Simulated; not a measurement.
# BaMg3: a listed cell, distorted in several ways

A set of self-consistent runs on BaMg3 under further strains and shifts, swapped elements, other functionals, to map its energy surface near the listed cell.

Computed with an electronic-structure code (DFT PBEsol, scalar-relativistic, plane waves, PAW, unless a step's input says otherwise).

**1. Starting point**

It takes space group Pmm2 (No. 25, orthorhombic). Conventional cell: a = 3.676 Å, b = 5.260 Å, c = 6.795 Å, α = 90.00°, β = 90.00°, γ = 90.00°. Around Ba (site symmetry mm2) lie 10 Mg at 3.62 to 3.86 Å and 2 Ba at 3.68 Å. Around Mg (site symmetry mm2) lie 6 Mg at 3.14 to 3.31 Å. Mg (site symmetry mm2) is surrounded by 4 Mg at 3.12 to 3.14 Å. Around Mg (site symmetry mm2) lie 6 Mg at 3.12 to 3.31 Å.

As a file:

```cif
data_structure
_symmetry_space_group_name_H-M 'Pmm2'
_symmetry_Int_Tables_number 25
_cell_length_a 3.6757
_cell_length_b 5.2603
_cell_length_c 6.7954
_cell_angle_alpha 90.000
_cell_angle_beta 90.000
_cell_angle_gamma 90.000
_cell_volume 131.39
loop_
_atom_site_label
_atom_site_type_symbol
_atom_site_symmetry_multiplicity
_atom_site_Wyckoff_symbol
_atom_site_fract_x
_atom_site_fract_y
_atom_site_fract_z
_atom_site_occupancy
Ba1 Ba 1 a 0.00000 0.00000 0.15934 1
Mg1 Mg 1 c 0.50000 0.00000 0.65900 1
Mg2 Mg 1 d 0.50000 0.50000 0.40545 1
Mg3 Mg 1 b 0.00000 0.50000 0.77620 1
```

The structure comes from the Materials Project (structure only).

**2. Functional and cell changed: LDA**

What differs from the listed cell: strain xx, yy, zz, yz, xz, xy = -1.5, -1.5, -1.5, +0.0, +0.0, +0.0 %.

Input file input.yaml:

```yaml
crystal:
  lattice:
    - [3.619546458, 0.0, 0.0]
    - [0.0, 5.1799840816, 0.0]
    - [0.0, 0.0, 6.6916647686]
  atoms:
    - { symbol: Ba, position: [0.0, 0.0, 0.159343] }
    - { symbol: Mg, position: [0.5, 0.0, 0.659005] }
    - { symbol: Mg, position: [0.5, 0.5, 0.405452] }
    - { symbol: Mg, position: [0.0, 0.5, 0.7762] }
basis:
  ecutwfc: 420
kpoints:
  mp_grid: { grid: [12, 8, 6] }
hamiltonian:
  xc: lda
scf:
  occupations: { method: gaussian, width: 0.1 }
output:
  forces: true
  stress: true
  eigenvalues: true
```

Output (excerpt; [...] marks lines left out):

```text
Warning: RAYON_NUM_THREADS=1 ignored (pool sized by the plan → 1); use --threads N
[...]
Pseudopotentials: kind: paw
Pseudopotential: Ba, paw, valence charge 10, recommended cutoff 420 eV (normal), Ba.paw
Pseudopotential: Mg, paw, valence charge 10, recommended cutoff 420 eV (normal), Mg.paw
Functional definition: SPW92
[...]
Crystal: 4 atoms, lattice volume = 125.463 Å³
Basis set: ecut = 420 eV, 2443 PW (Γ)
Bands: 24, of which v1, the nominal top of the filled ones, is band 20 counted from 1 (19 counted from 0)
Symmetry: 4 space group operations
Space group: Pmm2 (ITA 25), of the structure as read, at distance tolerance 5.0e-5 Å
k-points: 140 of 576 (time reversal used)
[...]
SCF iter   1: F=—  HF=-11484.097127 eV  |F-HF|=—  |Δ(HF+E_count)|=         —  Δρ=4.93e-3  dr2=1.22e-2  ethr=1.77e-3  ⟨swp⟩=6.6  Hψ=16098  notcnv=0
[...]
SCF iter   7: F=-11484.085563 eV  HF=-11484.085563 eV  |F-HF|=5.92e-9  |Δ(HF+E_count)|=   2.46e-8  Δρ=1.91e-6  dr2=9.68e-9  ethr=2.50e-10  ⟨swp⟩=5.7  Hψ=14932  notcnv=0
[...]
SCF converged after 7 iterations
Free energy (F): -11484.085563 eV
[...]
E sigma→0 (E₀):  -11484.078065 eV
Entropy (-TS):   -0.014996 eV (-3.749 meV/atom)
Fermi energy:    5.747952 eV
[...]
--- Forces (eV/Å), atoms counted from 1 ---
  atom   1  Ba     0.00000000     0.00000000    -0.01466782
  atom   2  Mg     0.00000000     0.00000000    -0.02319898
  atom   3  Mg     0.00000000     0.00000000     0.00865317
  atom   4  Mg     0.00000000     0.00000000     0.02924077
[...]
--- Stress (GPa, compression-positive) ---
       -1.392438       0.000000       0.000000
        0.000000      -0.633607       0.000000
        0.000000       0.000000      -0.830523
  P = ⅓ Tr σ = -0.9522 GPa (-9.522 kbar)
--- Band table (eV; the first three rows and the last of 140) ---
  k-point 0: bands = ["-69.8108", "-69.5543", "-69.5456", "-37.2558", "-37.2285", "-37.2283", "-36.9849", "-36.9849", "-36.9792", "-36.9787", "-36.9759", "-36.9601", "-22.6735", "-7.8643", "-7.8416", "-7.2070", "0.1051", "3.7045", "4.4292", "5.3990", "5.4717", "6.5596", "6.6787", "9.0706"]
[...]
```

It took 23 s on 1 thread of an x86-64 CPU, shared host; peak memory 0.6 GiB.

**3. Substitution of an element, cell strained: Ba → Be, first probe**

What differs from the listed cell: Be takes all sites of Ba, and lengths are scaled by 0.888 as a first guess of the size; strain xx, yy, zz, yz, xz, xy = +3.0, +3.0, +3.0, +0.0, +0.0, +0.0 %.

Input file input.yaml:

```yaml
crystal:
  lattice:
    - [3.361956987, 0.0, 0.0]
    - [0.0, 4.8113441498, 0.0]
    - [0.0, 0.0, 6.2154442234]
  atoms:
    - { symbol: Be, position: [0.0, 0.0, 0.159343] }
    - { symbol: Mg, position: [0.5, 0.0, 0.659005] }
    - { symbol: Mg, position: [0.5, 0.5, 0.405452] }
    - { symbol: Mg, position: [0.0, 0.5, 0.7762] }
basis:
  ecutwfc: 420
kpoints:
  mp_grid: { grid: [6, 4, 4] }
hamiltonian:
  xc: pbesol
scf:
  occupations: { method: gaussian, width: 0.1 }
output:
  forces: true
  stress: true
  eigenvalues: true
```

Output (excerpt; [...] marks lines left out):

```text
Warning: RAYON_NUM_THREADS=1 ignored (pool sized by the plan → 1); use --threads N
[...]
Pseudopotentials: kind: paw
Pseudopotential: Be, paw, valence charge 2, recommended cutoff 420 eV (normal), Be.paw
Pseudopotential: Mg, paw, valence charge 10, recommended cutoff 420 eV (normal), Mg.paw
Functional definition: PBEsol
[...]
Crystal: 4 atoms, lattice volume = 100.538 Å³
Basis set: ecut = 420 eV, 1959 PW (Γ), exchange–correlation on 48×72×90 points (8 copies of the dense FFT grid, shifted against one another)
Bands: 20, of which v1, the nominal top of the filled ones, is band 16 counted from 1 (15 counted from 0)
Symmetry: 4 space group operations
Space group: Pmm2 (ITA 25), of the structure as read, at distance tolerance 4.6e-5 Å
k-points: 36 of 96 (time reversal used)
[...]
SCF converged after 7 iterations
Free energy (F): -5823.640543 eV
[...]
E sigma→0 (E₀):  -5823.636444 eV
Entropy (-TS):   -0.008198 eV (-2.050 meV/atom)
Fermi energy:    3.654018 eV
[...]
--- Forces (eV/Å), atoms counted from 1 ---
  atom   1  Be     0.00000000     0.00000000     0.10459840
  atom   2  Mg     0.00000000     0.00000000     0.32852936
  atom   3  Mg     0.00000000     0.00000000    -1.81286113
  atom   4  Mg     0.00000000     0.00000000     1.37974493
[...]
--- Stress (GPa, compression-positive) ---
       -4.945667       0.000000       0.000000
        0.000000      -1.518199       0.000000
        0.000000       0.000000      -5.808948
  P = ⅓ Tr σ = -4.0909 GPa (-40.909 kbar)
--- Band table (eV; the first three rows and the last of 36) ---
  k-point 0: bands = ["-72.0641", "-72.0543", "-72.0337", "-39.0207", "-39.0198", "-39.0009", "-39.0009", "-38.9909", "-38.9869", "-38.9776", "-38.9595", "-38.9593", "-2.7454", "0.9440", "1.3578", "2.9918", "4.2397", "5.9729", "7.3400", "7.4795"]
[...]
```

It took 4.1 s on 1 thread of an x86-64 CPU, shared host; peak memory 0.42 GiB.

**4. Substitution of an element, cell strained: Ba → Be**

input.yaml: that of step 3 with these lines changed.

```diff
@@ -13,3 +13,3 @@
 kpoints:
-  mp_grid: { grid: [6, 4, 4] }
+  mp_grid: { grid: [12, 10, 8] }
 hamiltonian:
@@ -22 +22,2 @@
   eigenvalues: true
+  populations: true
```

Output (excerpt; [...] marks lines left out):

```text
Warning: RAYON_NUM_THREADS=1 ignored (pool sized by the plan → 1); use --threads N
[...]
Pseudopotentials: kind: paw
Pseudopotential: Be, paw, valence charge 2, recommended cutoff 420 eV (normal), Be.paw
Pseudopotential: Mg, paw, valence charge 10, recommended cutoff 420 eV (normal), Mg.paw
Functional definition: PBEsol
[...]
Crystal: 4 atoms, lattice volume = 100.538 Å³
Basis set: ecut = 420 eV, 1959 PW (Γ), exchange–correlation on 48×72×90 points (8 copies of the dense FFT grid, shifted against one another)
Bands: 20, of which v1, the nominal top of the filled ones, is band 16 counted from 1 (15 counted from 0)
Symmetry: 4 space group operations
Space group: Pmm2 (ITA 25), of the structure as read, at distance tolerance 4.6e-5 Å
k-points: 210 of 960 (time reversal used)
[...]
Entropy (-TS):   -0.008457 eV (-2.114 meV/atom)
Fermi energy:    3.715129 eV
[...]
--- Forces (eV/Å), atoms counted from 1 ---
  atom   1  Be     0.00000000     0.00000000     0.11743008
  atom   2  Mg     0.00000000     0.00000000     0.31841464
  atom   3  Mg     0.00000000     0.00000000    -1.81027536
  atom   4  Mg     0.00000000     0.00000000     1.37443566
[...]
--- Stress (GPa, compression-positive) ---
       -5.227026       0.000000       0.000000
        0.000000      -1.373722       0.000000
        0.000000       0.000000      -5.408358
  P = ⅓ Tr σ = -4.0030 GPa (-40.030 kbar)
--- Band table (eV; the first three rows and the last of 210) ---
  k-point 0: bands = ["-72.0777", "-72.0455", "-72.0129", "-39.0326", "-39.0232", "-39.0137", "-38.9900", "-38.9870", "-38.9762", "-38.9604", "-38.9463", "-38.9408", "-2.7430", "0.9423", "1.3581", "2.9952", "4.2455", "5.9735", "7.3355", "7.4800"]
[...]
--- Löwdin populations: 4 sites ---
  site symbol       q [e]
     0     Be      1.5213
     1     Mg      9.4386
     2     Mg      9.4114
     3     Mg      9.4419
  spilling = 0.068335 (of n_electrons = 32.000000)
```

It took 23 s on 1 thread of an x86-64 CPU, shared host; peak memory 0.68 GiB.

Site by site:

```csv
atom,Löwdin electrons
Be1,1.52
Mg2,9.44
Mg3,9.41
Mg4,9.44
```

The Löwdin counts miss 2.19 of the 32 electrons, which the atomic orbitals do not span, so they are no charges.

**5. A distortion of lower symmetry**

What differs from the listed cell: strain xx, yy, zz, yz, xz, xy = +4.5, +3.7, +1.1, +0.0, +0.0, +1.8 %; atoms moved by 0.03 Å root mean square, at most 0.04 Å.

Input file input.yaml:

```yaml
crystal:
  lattice:
    - [3.8428804103, 0.0656475376, 0.0]
    - [0.0939491187, 5.4555716701, 0.0]
    - [0.0, 0.0, 6.8722193703]
  atoms:
    - { symbol: Ba, position: [0.0, 0.0, 0.1534782445] }
    - { symbol: Mg, position: [0.5, 0.0, 0.6584780573] }
    - { symbol: Mg, position: [0.5, 0.5, 0.4120286383] }
    - { symbol: Mg, position: [0.0, 0.5, 0.77601506] }
basis:
  ecutwfc: 420
kpoints:
  mp_grid: { grid: [12, 8, 6] }
hamiltonian:
  xc: pbesol
scf:
  occupations: { method: gaussian, width: 0.1 }
output:
  forces: true
  stress: true
  eigenvalues: true
```

Output (excerpt; [...] marks lines left out):

```text
Warning: RAYON_NUM_THREADS=1 ignored (pool sized by the plan → 1); use --threads N
[...]
Pseudopotentials: kind: paw
Pseudopotential: Ba, paw, valence charge 10, recommended cutoff 420 eV (normal), Ba.paw
Pseudopotential: Mg, paw, valence charge 10, recommended cutoff 420 eV (normal), Mg.paw
Functional definition: PBEsol
[...]
Crystal: 4 atoms, lattice volume = 144.034 Å³
Basis set: ecut = 420 eV, 2813 PW (Γ), exchange–correlation on 54×80×96 points (8 copies of the dense FFT grid, shifted against one another)
Bands: 24, of which v1, the nominal top of the filled ones, is band 20 counted from 1 (19 counted from 0)
Symmetry: 2 space group operations
Space group: P2 (ITA 3), of the structure as read, at distance tolerance 5.2e-5 Å
k-points: 200 of 576 (time reversal used)
[...]
SCF iter   1: F=—  HF=-11598.286996 eV  |F-HF|=—  |Δ(HF+E_count)|=         —  Δρ=1.79e-3  dr2=6.90e-3  ethr=1.77e-3  ⟨swp⟩=6.5  Hψ=23773  notcnv=0
[...]
SCF iter   6: F=-11598.284913 eV  HF=-11598.284913 eV  |F-HF|=2.23e-8  |Δ(HF+E_count)|=   2.79e-7  Δρ=5.06e-6  dr2=6.25e-8  ethr=2.50e-10  ⟨swp⟩=5.0  Hψ=27292  notcnv=0
[...]
SCF converged after 6 iterations
Free energy (F): -11598.284913 eV
[...]
E sigma→0 (E₀):  -11598.276910 eV
Entropy (-TS):   -0.016006 eV (-4.001 meV/atom)
Fermi energy:    4.845181 eV
[...]
--- Forces (eV/Å), atoms counted from 1 ---
  atom   1  Ba     0.00000000    -0.00000000     0.15431823
  atom   2  Mg     0.00000000     0.00000000    -0.06548511
  atom   3  Mg     0.00000000     0.00000000    -0.05443896
  atom   4  Mg     0.00000000     0.00000000    -0.03433808
[...]
--- Stress (GPa, compression-positive) ---
       -2.303884      -0.147207       0.000000
       -0.147207      -2.381974       0.000000
        0.000000       0.000000      -1.846446
  P = ⅓ Tr σ = -2.1774 GPa (-21.774 kbar)
--- Band table (eV; the first three rows and the last of 200) ---
[... band rows left out ...]
[...]
```

Wall time 40 s (1 thread of an x86-64 CPU, shared host); peak memory 0.79 GiB.

Sizes of the forces (eV/Å): Ba1 0.15, Mg2 0.07, Mg3 0.05, Mg4 0.03.

**6. A distortion of lower symmetry**

Against the listed cell: strain xx, yy, zz, yz, xz, xy = +3.8, +8.1, +0.4, +1.2, -3.4, -2.0 %; atoms moved by 0.15 Å root mean square, at most 0.20 Å.

Input file input.yaml:

```yaml
crystal:
  lattice:
    - [3.8163788007, -0.072668075, -0.126810753]
    - [-0.1039963089, 5.6861836166, 0.0639127544]
    - [-0.2344423695, 0.0825644866, 6.8201663688]
  atoms:
    - { symbol: Ba, position: [-0.0129500059, -0.023200158, 0.1539864597] }
    - { symbol: Mg, position: [0.500457059, 0.0069805785, 0.6574730883] }
    - { symbol: Mg, position: [0.5352724426, 0.5222363363, 0.3907362299] }
    - { symbol: Mg, position: [-0.0227794957, 0.4939832432, 0.7978027504] }
basis:
  ecutwfc: 420
kpoints:
  mp_grid: { grid: [10, 8, 6] }
hamiltonian:
  xc: pbesol
scf:
  occupations: { method: gaussian, width: 0.1 }
output:
  forces: true
  stress: true
  eigenvalues: true
```

Output (excerpt; [...] marks lines left out):

```text
Warning: RAYON_NUM_THREADS=1 ignored (pool sized by the plan → 1); use --threads N
[...]
Pseudopotentials: kind: paw
Pseudopotential: Ba, paw, valence charge 10, recommended cutoff 420 eV (normal), Ba.paw
Pseudopotential: Mg, paw, valence charge 10, recommended cutoff 420 eV (normal), Mg.paw
Functional definition: PBEsol
[...]
Crystal: 4 atoms, lattice volume = 147.763 Å³
Basis set: ecut = 420 eV, 2913 PW (Γ), exchange–correlation on 54×80×96 points (8 copies of the dense FFT grid, shifted against one another)
Bands: 24, of which v1, the nominal top of the filled ones, is band 20 counted from 1 (19 counted from 0)
Symmetry: 1 space group operations
Space group: P1 (ITA 1), of the structure as read, at distance tolerance 5.3e-5 Å
k-points: 244 of 480 (time reversal used)
[...]
SCF iter   1: F=—  HF=-11598.081183 eV  |F-HF|=—  |Δ(HF+E_count)|=         —  Δρ=1.75e-3  dr2=6.03e-3  ethr=1.77e-3  ⟨swp⟩=6.4  Hψ=28850  notcnv=0
[...]
SCF iter   6: F=-11598.079592 eV  HF=-11598.079592 eV  |F-HF|=2.00e-8  |Δ(HF+E_count)|=   2.71e-7  Δρ=4.44e-6  dr2=5.83e-8  ethr=2.50e-10  ⟨swp⟩=5.2  Hψ=33363  notcnv=0
[...]
SCF converged after 6 iterations
Free energy (F): -11598.079592 eV
[...]
E sigma→0 (E₀):  -11598.071003 eV
Entropy (-TS):   -0.017178 eV (-4.295 meV/atom)
Fermi energy:    4.630901 eV
[...]
--- Forces (eV/Å), atoms counted from 1 ---
  atom   1  Ba     0.06778040     0.40854923     0.06787494
  atom   2  Mg    -0.02951916    -0.05221936    -0.11158769
  atom   3  Mg    -0.20775596    -0.35917688     0.18763261
  atom   4  Mg     0.16950428     0.00283728    -0.14386479
[...]
--- Stress (GPa, compression-positive) ---
       -2.275228       0.183068       0.478586
        0.183068      -2.949928      -0.614587
        0.478586      -0.614587      -2.356489
  P = ⅓ Tr σ = -2.5272 GPa (-25.272 kbar)
--- Band table (eV; the first three rows and the last of 244) ---
[... band rows left out ...]
[...]
```

Run time: 45 s. Hardware: 1 thread of an x86-64 CPU, shared host; peak memory 0.87 GiB.

**7. A change within the space group**

Against the listed cell: strain xx, yy, zz, yz, xz, xy = +2.9, +4.2, +0.5, +0.0, +0.0, +0.0 %; atoms moved by 0.06 Å root mean square, at most 0.10 Å.

Input file input.yaml:

```yaml
crystal:
  lattice:
    - [3.7827831404, 0.0, 0.0]
    - [0.0, 5.4787696328, 0.0]
    - [0.0, 0.0, 6.8317186015]
  atoms:
    - { symbol: Ba, position: [0.0, 0.0, 0.1445005895] }
    - { symbol: Mg, position: [0.5, 0.0, 0.66520454] }
    - { symbol: Mg, position: [0.5, 0.5, 0.4125802617] }
    - { symbol: Mg, position: [0.0, 0.5, 0.7777146088] }
basis:
  ecutwfc: 420
kpoints:
  mp_grid: { grid: [12, 8, 6] }
hamiltonian:
  xc: pbesol
scf:
  occupations: { method: gaussian, width: 0.1 }
output:
  forces: true
  stress: true
  eigenvalues: true
```

Output (excerpt; [...] marks lines left out):

```text
Warning: RAYON_NUM_THREADS=1 ignored (pool sized by the plan → 1); use --threads N
[...]
Pseudopotentials: kind: paw
Pseudopotential: Ba, paw, valence charge 10, recommended cutoff 420 eV (normal), Ba.paw
Pseudopotential: Mg, paw, valence charge 10, recommended cutoff 420 eV (normal), Mg.paw
Functional definition: PBEsol
[...]
Crystal: 4 atoms, lattice volume = 141.587 Å³
Basis set: ecut = 420 eV, 2765 PW (Γ), exchange–correlation on 54×80×96 points (8 copies of the dense FFT grid, shifted against one another)
Bands: 24, of which v1, the nominal top of the filled ones, is band 20 counted from 1 (19 counted from 0)
Symmetry: 4 space group operations
Space group: Pmm2 (ITA 25), of the structure as read, at distance tolerance 5.2e-5 Å
k-points: 140 of 576 (time reversal used)
[...]
SCF iter   1: F=—  HF=-11598.298801 eV  |F-HF|=—  |Δ(HF+E_count)|=         —  Δρ=1.77e-3  dr2=6.50e-3  ethr=1.77e-3  ⟨swp⟩=6.6  Hψ=16723  notcnv=0
[...]
SCF iter   6: F=-11598.296561 eV  HF=-11598.296561 eV  |F-HF|=3.18e-8  |Δ(HF+E_count)|=   2.53e-7  Δρ=4.66e-6  dr2=7.03e-8  ethr=2.50e-10  ⟨swp⟩=4.8  Hψ=18327  notcnv=0
[...]
SCF converged after 6 iterations
Free energy (F): -11598.296561 eV
[...]
E sigma→0 (E₀):  -11598.288805 eV
Entropy (-TS):   -0.015512 eV (-3.878 meV/atom)
Fermi energy:    4.972917 eV
[...]
--- Forces (eV/Å), atoms counted from 1 ---
  atom   1  Ba     0.00000000     0.00000000     0.30866229
  atom   2  Mg     0.00000000     0.00000000    -0.18286615
  atom   3  Mg     0.00000000     0.00000000    -0.10892939
  atom   4  Mg     0.00000000     0.00000000    -0.01680415
[...]
--- Stress (GPa, compression-positive) ---
       -2.099192       0.000000       0.000000
        0.000000      -2.483634       0.000000
        0.000000       0.000000      -1.448980
  P = ⅓ Tr σ = -2.0106 GPa (-20.106 kbar)
--- Band table (eV; the first three rows and the last of 140) ---
[... band rows left out ...]
[...]
```

Run time: 27 s. Hardware: 1 thread of an x86-64 CPU, shared host; peak memory 0.66 GiB.

**8. One element swapped, cell strained: Ba → Ca, first probe**

The change: Ca takes all sites of Ba, and lengths are scaled by 0.963 as a first guess of the size; strain xx, yy, zz, yz, xz, xy = +2.8, +2.8, +2.8, +0.0, +0.0, +0.0 %.

Input file input.yaml:

```yaml
crystal:
  lattice:
    - [3.6405007035, 0.0, 0.0]
    - [0.0, 5.2099719983, 0.0]
    - [0.0, 0.0, 6.7304040935]
  atoms:
    - { symbol: Ca, position: [0.0, 0.0, 0.159343] }
    - { symbol: Mg, position: [0.5, 0.0, 0.659005] }
    - { symbol: Mg, position: [0.5, 0.5, 0.405452] }
    - { symbol: Mg, position: [0.0, 0.5, 0.7762] }
basis:
  ecutwfc: 420
kpoints:
  mp_grid: { grid: [6, 4, 4] }
hamiltonian:
  xc: pbesol
scf:
  occupations: { method: gaussian, width: 0.1 }
output:
  forces: true
  stress: true
  eigenvalues: true
```

Output (excerpt; [...] marks lines left out):

```text
Warning: RAYON_NUM_THREADS=1 ignored (pool sized by the plan → 1); use --threads N
[...]
Pseudopotentials: kind: paw
Pseudopotential: Ca, paw, valence charge 10, recommended cutoff 420 eV (normal), Ca.paw
Pseudopotential: Mg, paw, valence charge 10, recommended cutoff 420 eV (normal), Mg.paw
Functional definition: PBEsol
[...]
Crystal: 4 atoms, lattice volume = 127.655 Å³
Basis set: ecut = 420 eV, 2491 PW (Γ), exchange–correlation on 50×72×90 points (8 copies of the dense FFT grid, shifted against one another)
Bands: 24, of which v1, the nominal top of the filled ones, is band 20 counted from 1 (19 counted from 0)
Symmetry: 4 space group operations
Space group: Pmm2 (ITA 25), of the structure as read, at distance tolerance 5.0e-5 Å
k-points: 36 of 96 (time reversal used)
[...]
SCF iter   1: F=—  HF=-7529.402811 eV  |F-HF|=—  |Δ(HF+E_count)|=         —  Δρ=1.99e-3  dr2=8.22e-3  ethr=1.77e-3  ⟨swp⟩=7.3  Hψ=4460  notcnv=0
[...]
SCF iter   7: F=-7529.400734 eV  HF=-7529.400734 eV  |F-HF|=2.26e-9  |Δ(HF+E_count)|=   2.61e-8  Δρ=1.94e-6  dr2=9.30e-9  ethr=2.50e-10  ⟨swp⟩=5.9  Hψ=3452  notcnv=0
[...]
SCF converged after 7 iterations
Free energy (F): -7529.400734 eV
[...]
E sigma→0 (E₀):  -7529.391890 eV
Entropy (-TS):   -0.017687 eV (-4.422 meV/atom)
Fermi energy:    4.128759 eV
[...]
--- Forces (eV/Å), atoms counted from 1 ---
  atom   1  Ca     0.00000000    -0.00000000     0.04055903
  atom   2  Mg    -0.00000000     0.00000000     0.05833046
  atom   3  Mg     0.00000000    -0.00000000    -0.38534060
  atom   4  Mg    -0.00000000     0.00000000     0.28647276
[...]
--- Stress (GPa, compression-positive) ---
       -2.140457       0.000000       0.000000
        0.000000      -3.084933       0.000000
        0.000000       0.000000      -3.345584
  P = ⅓ Tr σ = -2.8570 GPa (-28.570 kbar)
--- Band table (eV; the first three rows and the last of 36) ---
[... band rows left out ...]
[...]
```

Wall time 5.4 s (1 thread of an x86-64 CPU, shared host); peak memory 0.42 GiB.

**9. Summary of results**

```
step                                                case  energy (meV/atom)  pressure (GPa)  largest force (eV/Å)  gap on the mesh (eV)
   2                    functional and cell changed: LDA                n/a            -1.0                  0.03                  0.00
   4  substitution of an element, cell strained: Ba → Be                n/a            -4.0                  1.81                  0.00
   5                      a distortion of lower symmetry               +0.0            -2.2                  0.15                  0.00
   6                      a distortion of lower symmetry             +51.5*            -2.5                  0.46                  0.00
   7                     a change within the space group               -3.0            -2.0                  0.31                  0.00
```

Energies are counted from step 5, with the smearing taken to zero; a star marks another k mesh, which can shift energies by itself, so starred rows don't rank against the others. Other atoms or functionals have another zero of energy (n/a). A gap of 0.00 means none on the mesh at this level.

In words: Among the distorted cells of the listed formula and level the largest force, 0.46 eV/Å, acts on Mg3 in step 6. The distorted cells of the listed formula and level show no gap on the mesh.
